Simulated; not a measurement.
# MgSi (P4/mmm): single point with PBE

Aim: the single point of MgSi with PBE.

Everything below comes from runs of the program. Logs are shortened: lines on timing, memory, paths and dates and some standing lists are left out, and cuts for length are marked.

### 1 The undisturbed crystal

It takes space group P4/mmm (No. 123, tetragonal). The conventional cell has a = 2.908 Å, b = 2.908 Å, c = 4.103 Å, α = 90.00°, β = 90.00°, γ = 90.00°. Si (site symmetry 4/mmm) has 8 Mg at 2.90 Å and 4 Si at 2.91 Å as nearest neighbours. Mg (site symmetry 4/mmm) has 8 Si at 2.90 Å and 4 Mg at 2.91 Å as nearest neighbours.

The cell comes from a database or a generator and needn't be the stable form of this composition.

### 2 Single point, PBE (strain = 0.01)

input.yaml reads:

```yaml
crystal:
  lattice:
    - [2.93747794, 0.0, 0.0]
    - [0.0, 2.93747794, 0.0]
    - [0.0, 0.0, 4.103427]
  atoms:
    - { symbol: Si, position: [0.5, 0.5, 0.5] }
    - { symbol: Mg, position: [0.0, 0.0, 0.0] }
kpoints:
  mp_grid: { grid: [9, 9, 7] }
scf:
  occupations: { method: fermi_dirac, width: 0.05 }
hamiltonian:
  xc: pbe
  pseudopotentials: { kind: all_electron, lapw: { basis_error: 0.001 } }
output:
  forces: true
  stress: true
  eigenvalues: true
```

Potentials or basis: all-electron LAPW, scalar-relativistic.

Started as:

```bash
$ dft run input.yaml --threads 1 --pin off --max-ram 3072MiB --backend cpu --events-out ev --progress --plain --runs-dir out
```

Output:

```text
Warning: RAYON_NUM_THREADS=1 ignored (pool sized by the plan → 1); use --threads N
LAPW: plane waves up to 5.950 Å⁻¹, error target 1.0e-3 eV per atom; small_component_spin mean_spin; Mg in spheres of 1.469 Å, 10 of its electrons in bands, Dirac shells []; Si in spheres of 1.451 Å, 12 of its electrons in bands, Dirac shells [] (how accurate: hamiltonian.pseudopotentials.lapw.basis_error, Limitations)
Engine: dft, aarch64-unknown-linux-gnu
Pseudopotentials: kind: all_electron
Pseudopotential: Si, LAPW, valence charge 12, lapw/all_electron/scalar/gaussian/Si, Koelling and Harmon's equation, gaussian nucleus
Pseudopotential: Mg, LAPW, valence charge 10, lapw/all_electron/scalar/gaussian/Mg, Koelling and Harmon's equation, gaussian nucleus
Functional definition: PBE
  parameter kappa = 0.804
  parameter beta = 0.06672455060314922
  exchange = pbe_x(kappa = kappa, mu = beta*pi^2/3)
  correlation = pbe_c(beta = beta)
Crystal: 2 atoms, lattice volume = 35.408 Å³
Basis set: ecut = 134.8835490037219 eV, 123 PW (Γ), exchange–correlation at level 2
Bands: 15, of which v1, the nominal top of the filled ones, is band 11 counted from 1 (10 counted from 0)
Symmetry: 16 space group operations
Space group: P4/mmm (ITA 123), of the structure as read, at distance tolerance 3.3e-5 Å
k-points: 60 of 567
Non-local potential: Si, projectors of the file, none
Non-local potential: Mg, projectors of the file, none
Initial density: superposition of atomic densities (chi_scale 0.1, normalization cell, long waves kept (reshape's long-wave potential 0.00 eV rms))
Initial wavefunctions: plane waves of lowest kinetic energy (no species holds an atomic orbital)
Functional: x = pbe(κ = 0.804, μ = 0.2195149727645171), c = pbe(β = 0.06672455060314922)
iter 1 solved again at ethr=1.54e-3 eV; its pass at ethr=1.00e-1 eV (dr2=3.38e-1 eV) is discarded
SCF iter   1: F=—  HF=-13343.559551 eV  |F-HF|=—  |Δ(HF+E_count)|=         —  Δρ=2.02e-2  dr2=3.38e-1  ethr=1.54e-3  ⟨swp⟩=2.0  Hψ=6385  notcnv=0
preconditioner: auto → none  [metal: Δε(μ)=0.039 eV  Ē_g=8.984 eV  σ=0.050 eV  W_gap=0.19  n_scr=6 (ndim 8)  ℏωp=15.3 eV  f_vac=0.000  D(μ)=0.94/eV (n_scr^D=6)  sad-step TF]
SCF iter   2: F=—  HF=-13343.478174 eV  |F-HF|=—  |Δ(HF+E_count)|=   8.14e-2  Δρ=1.36e-2  dr2=1.60e-1  ethr=1.54e-3  ⟨swp⟩=2.0  Hψ=2813  notcnv=0
iter 3 solved again at ethr=5.72e-5 eV; its pass at ethr=7.27e-4 eV (dr2=1.26e-2 eV) is discarded
SCF iter   3: F=—  HF=-13343.437784 eV  |F-HF|=—  |Δ(HF+E_count)|=   4.04e-2  Δρ=3.49e-3  dr2=1.26e-2  ethr=5.72e-5  ⟨swp⟩=2.0  Hψ=4729  notcnv=0  defer=1
SCF iter   4: F=—  HF=-13343.432689 eV  |F-HF|=—  |Δ(HF+E_count)|=         —  Δρ=8.43e-4  dr2=8.33e-4  ethr=5.72e-5  ⟨swp⟩=2.9  Hψ=2870  notcnv=0
the basis was enlarged: its passes take 50.0 KiB over the memory plan, 1 of 1 planned eigensolver slots
SCF iter   5: F=—  HF=-13343.432403 eV  |F-HF|=—  |Δ(HF+E_count)|=   2.86e-4  Δρ=2.43e-4  dr2=6.51e-5  ethr=3.79e-6  ⟨swp⟩=2.0  Hψ=2582  notcnv=0
SCF iter   6: F=—  HF=-13343.432386 eV  |F-HF|=—  |Δ(HF+E_count)|=   1.69e-5  Δρ=4.13e-5  dr2=1.78e-6  ethr=2.96e-7  ⟨swp⟩=2.0  Hψ=2584  notcnv=0
SCF iter   7: F=-13343.432386 eV  HF=-13343.432386 eV  |F-HF|=1.80e-9  |Δ(HF+E_count)|=   4.38e-7  Δρ=1.88e-6  dr2=2.89e-9  ethr=8.08e-9  ⟨swp⟩=2.3  Hψ=2601  notcnv=0
SCF 1 converged in 7 iterations: F = -13343.432386 eV  dr2 = 2.89e-9
SCF converged after 7 iterations
Free energy (F): -13343.432386 eV
Harris-Foulkes:  -13343.432386 eV  (|F-HF|=1.80e-9)
Internal energy: -13343.425395 eV  (E = F + TS)
E sigma→0 (E₀):  -13343.428890 eV
Entropy (-TS):   -0.006991 eV (-3.496 meV/atom)
Fermi energy:    8.562163 eV
--- Per-component energies (eV) ---
  E_band       = -1058.193804
  E_kinetic    = 13371.930845
  E_xc         = -1015.776647
  E_electrostatic = -25699.579593  (all electrons and nuclei)
  E_smearing   = -0.006991  (= −TS)
  E_closure    = 0.000000  (closes the sum)
  E_atoms      = -13336.746313  (free atoms, spherical and without spin; not in F)
  Σ components = -13343.432386   (vs F -13343.432386, Δ=0.00e0)
  Basis errors (estimates in eV, not in F): energy 2.3e-4 per atom: plane waves 2.0e-4 (1.0e-4 summed), levels above the bands 1.4e-48, relativity 5.8e-9, radial functions 3.5e-5, core shells 4.5e-12; eigenvalues (radial functions only) 3.8e-6; not estimated: angular momenta, meshes, grids; target (lapw.basis_error) 1.0e-3; muffin-tin radii Mg 1.469 Å, Si 1.451 Å
--- Forces (eV/Å), atoms counted from 1 ---
  atom   1  Si     0.00000000    -0.00000000    -0.00000000
  atom   2  Mg    -0.00000000     0.00000000     0.00000000
  max |Σ_I F_I| component: 7.15e-31 eV/Å
--- Stress (GPa, compression-positive) ---
        0.754830       0.000000       0.000000
        0.000000       0.754830       0.000000
        0.000000       0.000000      -4.885875
  P = ⅓ Tr σ = -1.1254 GPa (-11.254 kbar)
--- Band table (eV; the first three rows and the last of 60) ---
  k-point 0: bands = ["-125.7577", "-81.8176", "-81.8176", "-81.7783", "-67.5202", "-34.2642", "-34.2642", "-34.2633", "-2.4304", "5.9855", "7.8261", "12.8637", "12.8637", "14.0508", "16.7587"]
  k-point 1: bands = ["-125.7577", "-81.8176", "-81.8176", "-81.7783", "-67.5202", "-34.2642", "-34.2642", "-34.2635", "-2.2905", "4.5840", "9.5701", "12.9430", "12.9430", "14.2109", "16.8967"]
  k-point 2: bands = ["-125.7577", "-81.8176", "-81.8176", "-81.7783", "-67.5202", "-34.2641", "-34.2641", "-34.2640", "-1.9100", "2.9364", "12.2728", "13.1422", "13.1422", "14.6700", "17.2693"]
  k-point 59: bands = ["-125.7575", "-81.8189", "-81.8189", "-81.7781", "-67.5141", "-34.3006", "-34.3005", "-34.2558", "4.3254", "6.4659", "6.8746", "7.5889", "10.1084", "10.3606", "10.5192"]
```

It took 6.4 s on 1 thread of Arm Neoverse N1, shared host; peak memory 0.23 GiB.

Results:

* Free energy: -13343.4324 eV
* Pressure: -1.1 GPa
* Band gap on the k mesh: none (metal or under the smearing width)
